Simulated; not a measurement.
# SrCd: restoring forces

Aim: deform SrCd (atom 1 (Sr) moved by (0.057, 0.057, 0.000) Å) and compute stress, forces and field gradients with LAPW, PAW and all-electron datasets made for the crystal.

Program: an electronic-structure code. Level of theory: DFT PBE, scalar-relativistic. These are calculated values, not measurements.

### 1 The starting structure

It takes space group Pm-3m (No. 221, cubic). The conventional cell has a = 4.003 Å, b = 4.003 Å, c = 4.003 Å, α = 90.00°, β = 90.00°, γ = 90.00°. Sr (site symmetry m-3m) is surrounded by 8 Cd at 3.47 Å. Cd (site symmetry m-3m) has 8 Sr at 3.47 Å as nearest neighbours.

Structure file:

```xyz
2
Lattice="4.0030 0.0000 0.0000 0.0000 4.0030 0.0000 0.0000 0.0000 4.0030" Properties=species:S:1:pos:R:3 pbc="T T T"
Sr    2.0015    2.0015    2.0015
Cd    0.0000    0.0000    0.0000
```

Atoms are numbered in the order of the input: Sr1, Cd2.

### 2 The deformed structure

Space group Pm-3m before, Amm2 after.

### 3 LAPW, all electrons

Input file input.yaml:

```yaml
crystal:
  lattice:
    - [4.003, 0.0, 0.0]
    - [0.0, 4.003, 0.0]
    - [0.0, 0.0, 4.003]
  atoms:
    - { symbol: Sr, position: [0.5141316513, 0.5141316513, 0.5] }
    - { symbol: Cd, position: [0.0, 0.0, 0.0] }
kpoints:
  mp_grid: { grid: [10, 10, 10] }
scf:
  occupations: { method: fermi_dirac, width: 0.08 }
hamiltonian:
  xc: pbe
  pseudopotentials: { kind: all_electron, lapw: { basis_error: 0.0005 } }
output:
  forces: true
  stress: true
  eigenvalues: true
```

Started as:

```
dft run input.yaml --threads 1 --pin off --max-ram 2048MiB --backend cpu --events-out ev --progress --plain --runs-dir out
```

Output, cut to the lines that bear on the results:

```text
LAPW: plane waves up to 6.380 Å⁻¹, error target 5.0e-4 eV per atom; small_component_spin mean_spin; Sr in spheres of 1.616 Å, 26 of its electrons in bands, Dirac shells []; Cd in spheres of 1.786 Å, 20 of its electrons in bands, Dirac shells []
[...]
Pseudopotentials: kind: all_electron
Pseudopotential: Sr, LAPW, valence charge 26, Koelling and Harmon's equation, gaussian nucleus
Pseudopotential: Cd, LAPW, valence charge 20, Koelling and Harmon's equation, gaussian nucleus
Functional definition: PBE
[...]
Crystal: 2 atoms, lattice volume = 64.144 Å³
Basis set: ecut = 155.08376899918755 eV, 257 PW (Γ), exchange–correlation at level 2
Bands: 28, of which v1, the nominal top of the filled ones, is band 23 counted from 1 (22 counted from 0)
Symmetry: 4 space group operations
Space group: Amm2 (ITA 38), of the structure as read, at distance tolerance 4.0e-5 Å
k-points: 186 of 1000 (time reversal used)
[...]
SCF iter   1: F=—  HF=-238755.334442 eV  |F-HF|=—  |Δ(HF+E_count)|=         —  Δρ=5.90e-3  dr2=2.32e-2  ethr=5.04e-5  ⟨swp⟩=3.2  Hψ=33904  notcnv=0
[...]
SCF iter  10: F=-238755.212927 eV  HF=-238755.212927 eV  |F-HF|=1.42e-8  |Δ(HF+E_count)|=   6.37e-8  Δρ=2.93e-6  dr2=1.13e-8  ethr=1.31e-10  ⟨swp⟩=2.3  Hψ=16358  notcnv=0
[...]
SCF converged after 10 iterations
Free energy (F): -238755.212927 eV
[...]
E sigma→0 (E₀):  -238755.199478 eV
Entropy (-TS):   -0.026898 eV (-13.449 meV/atom)
Fermi energy:    10.377635 eV
[...]
--- Forces (eV/Å), atoms counted from 1 ---
  atom   1  Sr    -0.11769459    -0.11769459     0.00000000
  atom   2  Cd     0.11770650     0.11770650     0.00000000
[...]
--- Stress (GPa, compression-positive) ---
        1.462155       0.054515       0.000000
        0.054515       1.462155       0.000000
        0.000000       0.000000       1.486787
  P = ⅓ Tr σ = 1.4704 GPa (14.704 kbar)
--- Band table (eV; the first three rows and the last of 186) ---
[...]
```

It took 96 s on 1 thread of Arm Neoverse V1, shared host; peak memory 0.56 GiB.

Result: pressure 1.47 GPa; no gap; largest force 0.166 eV/Å.

### 4 PAW on the default files

Edit input.yaml of step 3 so:

```diff
@@ -14,3 +14,3 @@
   xc: pbe
-  pseudopotentials: { kind: all_electron, lapw: { basis_error: 0.0005 } }
+  pseudopotentials: { kind: paw }
 output:
@@ -19 +19,2 @@
   eigenvalues: true
+  efg: { contact_densities: true }
```

Started as:

```
dft run input.yaml --threads 1 --pin off --max-ram 2048MiB --backend cpu --events-out ev --progress --plain --runs-dir out
```

Output, cut to the lines that bear on the results:

```text
Sr, Cd: output.efg is read without spin–orbit coupling, which moves field gradients at and beside such atoms by some per cent and up to a factor of two; PAW files take it under magnetization.noncollinear and magnetization.spin_orbit
[...]
Pseudopotentials: kind: paw
Pseudopotential: Sr, paw, valence charge 10, recommended cutoff 420 eV (normal)
Pseudopotential: Cd, paw, valence charge 20, recommended cutoff 420 eV (normal)
[... 1 set-up line as earlier in the session ...]
[...]
Crystal: 2 atoms, lattice volume = 64.144 Å³
Basis set: ecut = 420 eV, 1237 PW (Γ), exchange–correlation on 54×54×54 points (8 copies of the dense FFT grid, shifted against one another)
Bands: 19, of which v1, the nominal top of the filled ones, is band 15 counted from 1 (14 counted from 0)
[... 2 set-up lines as earlier in the session ...]
[...]
  atom   1  Sr    -0.11761335    -0.11761335     0.00000000
  atom   2  Cd     0.11760527     0.11760527     0.00000000
[...]
--- Stress (GPa, compression-positive) ---
        1.459218       0.054504       0.000000
        0.054504       1.459218       0.000000
        0.000000       0.000000       1.483801
  P = ⅓ Tr σ = 1.4674 GPa (14.674 kbar)
--- PAW observables at the nuclei: V_zz in 10²¹ V/m², potentials from the cell's mean, atoms counted from 1 ---
  atom   1  Sr V_zz =    +0.013956   η = 0.7665   by run symmetry: allowed
            electrostatic potential = -5508.849315 V   contact ρ = 401078.788486 e/Å³
  atom   2  Cd V_zz =    +0.050820   η = 0.8149   by run symmetry: allowed
            electrostatic potential = -7705.286401 V   contact ρ = 1035985.322704 e/Å³
--- Band table (eV; the first three rows and the last of 186) ---
  k-point 0: bands = ["-93.4543", "-54.4954", "-54.4952", "-54.4945", "-26.5275", "-8.4737", "-8.4732", "-8.4728", "0.5765", "0.5772", "0.7262", "0.7278", "0.7279", "3.4298", "10.5697", "10.5770", "13.2337", "13.2428", "13.2555"]
[...]
```

Wall time 24 s (1 thread of Arm Neoverse V1, shared host); peak memory 0.51 GiB.

Result: pressure 1.47 GPa; no gap; largest force 0.166 eV/Å; Vzz Sr1 0.01 (η = 0.77), Cd2 0.05 (η = 0.81) (10²¹ V/m²).

### 5 All-electron PAW on datasets made for the crystal

Edit input.yaml of step 4 so:

```diff
@@ -14,3 +14,3 @@
   xc: pbe
-  pseudopotentials: { kind: paw }
+  pseudopotentials: { kind: all_electron, datasets: crystal }
 output:
```

Started as:

```
dft run input.yaml --threads 1 --pin off --max-ram 2048MiB --backend cpu --events-out ev --progress --plain --runs-dir out
```

Output, cut to the lines that bear on the results:

```text
[...]
band count auto-derived: 18 (N_el = 22.0; filled up to band 11; 15 by the electrons, moments and atoms)
Sr, Cd: output.efg is read without spin–orbit coupling, which moves field gradients at and beside such atoms by some per cent and up to a factor of two; PAW files take it under magnetization.noncollinear and magnetization.spin_orbit
[...]
[... 1 set-up line as earlier in the session ...]
Pseudopotential: Sr, paw, valence charge 10, recommended cutoff 240 eV (normal), Koelling and Harmon's equation, gaussian nucleus
Pseudopotential: Cd, paw, valence charge 12, recommended cutoff 240 eV (normal), Koelling and Harmon's equation, gaussian nucleus
[... 1 set-up line as earlier in the session ...]
[...]
Crystal: 2 atoms, lattice volume = 64.144 Å³
Basis set: ecut = 240 eV, 515 PW (Γ), exchange–correlation on 48×48×48 points (8 copies of the dense FFT grid, shifted against one another)
[...]
--- Forces (eV/Å), atoms counted from 1 ---
  atom   1  Sr    -0.11766347    -0.11766347     0.00000000
  atom   2  Cd     0.11766247     0.11766247     0.00000000
[...]
--- Stress (GPa, compression-positive) ---
        1.462444       0.054520       0.000000
        0.054520       1.462444       0.000000
        0.000000       0.000000       1.487061
  P = ⅓ Tr σ = 1.4706 GPa (14.706 kbar)
--- PAW observables at the nuclei: V_zz in 10²¹ V/m², potentials from the cell's mean, atoms counted from 1 ---
  atom   1  Sr V_zz =    +0.013875   η = 0.7550   by run symmetry: allowed
            electrostatic potential = -5508.817619 V   contact ρ = 401148.851365 e/Å³
  atom   2  Cd V_zz =    +0.051141   η = 0.8042   by run symmetry: allowed
            electrostatic potential = -7705.274927 V   contact ρ = 1035965.628966 e/Å³
--- Band table (eV; the first three rows and the last of 186) ---
  k-point 0: bands = ["-25.3780", "-7.3239", "-7.3234", "-7.3229", "1.7254", "1.7262", "1.8753", "1.8769", "1.8770", "4.5800", "11.7200", "11.7273", "14.3846", "14.3937", "14.4064", "15.6129"]
[...]
```

Run time: 53 s. Hardware: 1 thread of Arm Neoverse V1, shared host; peak memory 0.86 GiB.

Read from it: pressure 1.47 GPa; no gap; largest force 0.166 eV/Å; Vzz Sr1 0.01 (η = 0.76), Cd2 0.05 (η = 0.80) (10²¹ V/m²).

### 6 Stress and forces compared

Stress (GPa, compression positive):

| method | xx | yy | zz | yz | xz | xy |
| --- | --- | --- | --- | --- | --- | --- |
| LAPW | 1.46 | 1.46 | 1.49 | 0.00 | 0.00 | 0.05 |
| PAW | 1.46 | 1.46 | 1.48 | 0.00 | 0.00 | 0.05 |
| crystal datasets | 1.46 | 1.46 | 1.49 | 0.00 | 0.00 | 0.05 |

Forces (eV/Å):

| atom | LAPW x | LAPW y | LAPW z | PAW x | PAW y | PAW z | crystal datasets x | crystal datasets y | crystal datasets z |
| --- | --- | --- | --- | --- | --- | --- | --- | --- | --- |
| Sr1 | -0.118 | -0.118 | 0.000 | -0.118 | -0.118 | 0.000 | -0.118 | -0.118 | 0.000 |
| Cd2 | 0.118 | 0.118 | 0.000 | 0.118 | 0.118 | 0.000 | 0.118 | 0.118 | 0.000 |

| method | pressure (GPa) | largest force (eV/Å) | Vzz Sr1 (10²¹ V/m²) | Vzz Cd2 (10²¹ V/m²) | SCF cycles, all passes | time |
| --- | --- | --- | --- | --- | --- | --- |
| LAPW | 1.47 | 0.166 | – | – | 10 | 96 s |
| PAW | 1.47 | 0.166 | 0.01 | 0.05 | 7 | 24 s |
| crystal datasets | 1.47 | 0.166 | 0.01 | 0.05 | 9 | 53 s |

### 7 Summary of results

| quantity | value |
| --- | --- |
| pressure | LAPW 1.47, PAW 1.47, crystal datasets 1.47 GPa |
| largest shear or deviatoric stress (LAPW) | 0.05 GPa |
| force on Sr1 along the move | -0.166 eV/Å |

In words: Sr1 feels a force against its move, a stiffness of 2.08 eV/Å² with all periodic images moving together. No run of the undeformed cell stands beside it, so the pressure holds what the given cell had before the change. PAW: stress within 0.01 GPa of LAPW, forces within 1 meV/Å. Crystal datasets: stress within 0.01 GPa of LAPW, forces within 1 meV/Å.
